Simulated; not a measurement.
Run this with the program, Python API and show what comes out.

The script, `batio3_eps.py`:
```python
"""Response of BaTiO3 to an electric field."""

import warnings

import dft as az
import numpy as np

warnings.simplefilter("ignore", az.DeckWarning)

crystal = (
    az.Lattice.of((3.9855, 0.0, 0.0), (0.0, 2.8369, 2.84515), (0.0, -2.8369, 2.84515))
    .atom("Ba", (0.0, 0.0, 0.0))
    .atom("Ti", (0.5, 0.5124, 0.5124))
    .atom("O", (0.0, 0.4874, 0.4874))
    .atom("O", (0.5, 0.50524, 0.99184))
    .atom("O", (0.5, 0.99184, 0.50524))
)

# an insulator: whole occupations
calculation = (
    crystal.calculation()
    .functional("lda")
    .pseudopotentials("paw")
    .basis(21 * az.Ha)
    .kpoints(6)
    .scf(tolerance=1e-09)
    .occupations("fixed")
    .dielectric()
)
res = calculation.run(threads=1)
response = res.dielectric
eps = np.asarray(response.eps_inf)

values = np.linalg.eigvalsh(eps)
print("principal values of eps_inf:", np.round(values, 3))
print("refractive indices:", np.round(np.sqrt(values), 3))
for site, z in zip(res.lattice.sites, response.zstar_e):
    print(f"{site.symbol:2s} Z* trace/3 = {np.trace(z) / 3:+.3f} e")
print(f"charge neutrality missed by {response.zstar_sum_residual_pre_e:.4f} e before the sum rule")
```

```console
$ python batio3_eps.py
principal values of eps_inf: [6.352 6.466 6.644]
refractive indices: [2.52  2.543 2.578]
Ba Z* trace/3 = +2.754 e
Ti Z* trace/3 = +6.940 e
O  Z* trace/3 = -3.286 e
O  Z* trace/3 = -3.204 e
O  Z* trace/3 = -3.204 e
charge neutrality missed by 0.0010 e before the sum rule
```

Notes:
- Spin is left out of this run.
- The Fermi level of a run with fixed occupations marks the highest occupied state on its mesh, not mid-gap.
- Averages over directions belong to no single polarisation, least of all in layered crystals.
- Pressure is positive in compression.
- The structure is a deposited one; some such entries were measured under pressure or heat, so a shift against it needn't be the functional's error alone.
- This is the electronic (clamped-ion) response; a semilocal gap that is too small tends to raise it. The typed mesh is that of the SCF; the response is solved on denser meshes that the run picks.
- By the engine's processor time: 2.5 min on 1 thread of Intel(R) Xeon(R) Processor @ 2.30GHz, on a shared host, peak memory 1.7 GiB.
